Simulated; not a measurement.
## Molecular dynamics of K$_{2}$WS$_{4}$

The input (input.yaml):

```yaml
crystal:
  lattice:
    - [9.355523, 0.0, 0.0]
    - [0.0, 6.965996, 0.0]
    - [0.0, 0.0, 12.352097]
  atoms:
    - { symbol: K, position: [0.9627767, 0.25, 0.1688801] }
    - { symbol: K, position: [0.0372233, 0.75, 0.8311199] }
    - { symbol: K, position: [0.5372233, 0.75, 0.6688801] }
    - { symbol: K, position: [0.4627767, 0.25, 0.3311199] }
    - { symbol: K, position: [0.6498668, 0.25, 0.8995175] }
    - { symbol: K, position: [0.3501332, 0.75, 0.1004825] }
    - { symbol: K, position: [0.8501332, 0.75, 0.3995175] }
    - { symbol: K, position: [0.1498668, 0.25, 0.6004825] }
    - { symbol: W, position: [0.7404982, 0.25, 0.5725203] }
    - { symbol: W, position: [0.2595018, 0.75, 0.4274797] }
    - { symbol: W, position: [0.7595018, 0.75, 0.0725203] }
    - { symbol: W, position: [0.2404982, 0.25, 0.9274797] }
    - { symbol: S, position: [0.8383269, 0.9965777, 0.646239] }
    - { symbol: S, position: [0.1616731, 0.0034223, 0.353761] }
    - { symbol: S, position: [0.6616731, 0.0034223, 0.146239] }
    - { symbol: S, position: [0.1616731, 0.4965777, 0.353761] }
    - { symbol: S, position: [0.3383269, 0.9965777, 0.853761] }
    - { symbol: S, position: [0.8383269, 0.5034223, 0.646239] }
    - { symbol: S, position: [0.3383269, 0.5034223, 0.853761] }
    - { symbol: S, position: [0.6616731, 0.4965777, 0.146239] }
    - { symbol: S, position: [0.5085611, 0.25, 0.6019075] }
    - { symbol: S, position: [0.4914389, 0.75, 0.3980925] }
    - { symbol: S, position: [0.9914389, 0.75, 0.1019075] }
    - { symbol: S, position: [0.0085611, 0.25, 0.8980925] }
    - { symbol: S, position: [0.2892263, 0.25, 0.1012493] }
    - { symbol: S, position: [0.7107737, 0.75, 0.8987507] }
    - { symbol: S, position: [0.2107737, 0.75, 0.6012493] }
    - { symbol: S, position: [0.7892263, 0.25, 0.3987507] }
basis:
  ecutwfc: 420.0
kpoints:
  mp_grid: { grid: [1, 2, 1] }
hamiltonian:
  xc: pbe
scf:
  occupations: { method: fermi_dirac, width: 0.05 }
  lower_state_search: "off"
md:
  timestep: 2
  n_steps: 210
  ensemble: nve
  temperature: 1000.0
  initial_velocities: maxwell_boltzmann
  seed: 944859
```

Command:

```bash
$ dft run input.yaml --threads 2 --pin off --max-ram 5120MiB --backend cpu --events-out ev --progress --plain --runs-dir out
```

It starts from an unrelaxed structure (largest force component 0.28 eV/Å).

Output, in part (step lines):

```
md step     0: t =     0.00 fs  T =  1000.0 K  F+E_penalty+E_count = -68302.17207889 eV  E_kin = 3.490020 eV  conserved = -68298.68205892 eV  (9 SCF iters)
md step     1: t =     2.00 fs  T =   992.2 K  F+E_penalty+E_count = -68302.14474673 eV  E_kin = 3.462739 eV  conserved = -68298.68200773 eV  (10 SCF iters)
md step     2: t =     4.00 fs  T =   969.6 K  F+E_penalty+E_count = -68302.06544559 eV  E_kin = 3.383890 eV  conserved = -68298.68155607 eV  (10 SCF iters)
md step     3: t =     6.00 fs  T =   934.4 K  F+E_penalty+E_count = -68301.94182805 eV  E_kin = 3.261098 eV  conserved = -68298.68073012 eV  (10 SCF iters)
md step     4: t =     8.00 fs  T =   890.5 K  F+E_penalty+E_count = -68301.78733307 eV  E_kin = 3.107703 eV  conserved = -68298.67963011 eV  (10 SCF iters)
md step     5: t =    10.00 fs  T =   842.7 K  F+E_penalty+E_count = -68301.61954684 eV  E_kin = 2.941113 eV  conserved = -68298.67843367 eV  (5 SCF iters)
md step     6: t =    12.00 fs  T =   796.6 K  F+E_penalty+E_count = -68301.45741596 eV  E_kin = 2.780049 eV  conserved = -68298.67736724 eV  (3 SCF iters)
md step     7: t =    14.00 fs  T =   756.8 K  F+E_penalty+E_count = -68301.31775795 eV  E_kin = 2.641112 eV  conserved = -68298.67664605 eV  (3 SCF iters)
[... lines left out ...]
```

The steps, from the saved trajectory:

```tsv
time (fs)	T (K)	potential energy less start (eV)	conserved less start (meV/atom)
0	1000	0.000	0.00
14	757	0.854	0.19
28	696	1.064	0.08
42	543	1.598	0.10
56	327	2.353	0.21
70	486	1.794	0.04
84	400	2.098	0.17
98	465	1.870	0.11
112	568	1.509	0.07
126	447	1.934	0.19
140	603	1.389	0.08
154	616	1.344	0.10
168	545	1.593	0.17
182	663	1.179	0.06
196	505	1.730	0.14
210	440	1.959	0.14
224	451	1.917	0.07
238	290	2.485	0.19
252	421	2.023	0.09
266	470	1.854	0.10
280	476	1.832	0.15
294	593	1.424	0.06
308	489	1.788	0.15
322	495	1.766	0.14
336	568	1.512	0.08
350	516	1.692	0.15
364	573	1.492	0.08
378	514	1.700	0.12
392	429	1.996	0.14
406	445	1.939	0.08
420	350	2.273	0.15
```

All steps were run. The conserved energy stayed within 0.22 meV per atom of its start (net change 0.15 meV per atom), so the integration is sound. Over the second half the temperature averaged 0.48 of the 1000 K drawn at the start: a run that starts near a minimum puts about half its kinetic energy into the potential. A run of 0.42 ps of so small a system gives no equilibrium averages. Limits of this set-up: coarse k mesh.

Mean squared displacements from the first frame to the last, about the centre of mass: K 0.42 Å², W 0.13 Å², S 0.51 Å².

Last frame:

```xyz
28
Lattice="9.3555 0.0000 0.0000 0.0000 6.9660 0.0000 0.0000 0.0000 12.3521" Properties=species:S:1:pos:R:3
K 9.432 1.908 2.306
K 0.189 5.546 10.171
K 4.804 5.302 8.552
K 4.502 0.887 3.818
K 5.571 1.144 11.132
K 3.773 5.309 1.598
K 7.722 5.284 5.377
K 1.429 1.178 6.765
W 6.904 1.884 7.384
W 2.409 5.013 5.064
W 7.354 5.414 1.158
W 2.034 1.747 11.136
S 7.534 7.067 8.377
S 1.740 -0.380 3.826
S 6.753 0.414 1.931
S 2.150 3.224 3.647
S 2.554 7.523 9.384
S 7.591 3.749 8.261
S 3.027 3.589 10.614
S 6.507 3.931 2.484
S 4.721 2.216 7.375
S 4.579 5.149 5.337
S 9.540 5.192 1.115
S -0.112 2.053 11.411
S 2.980 1.073 0.703
S 6.226 5.128 11.505
S 1.417 4.965 6.925
S 7.690 1.703 5.331
```

The run took 16 min on 2 threads of Intel(R) Xeon(R) Platinum 8375C CPU @ 2.90GHz (Ice Lake) (shared host), peak memory 1.6 GiB.
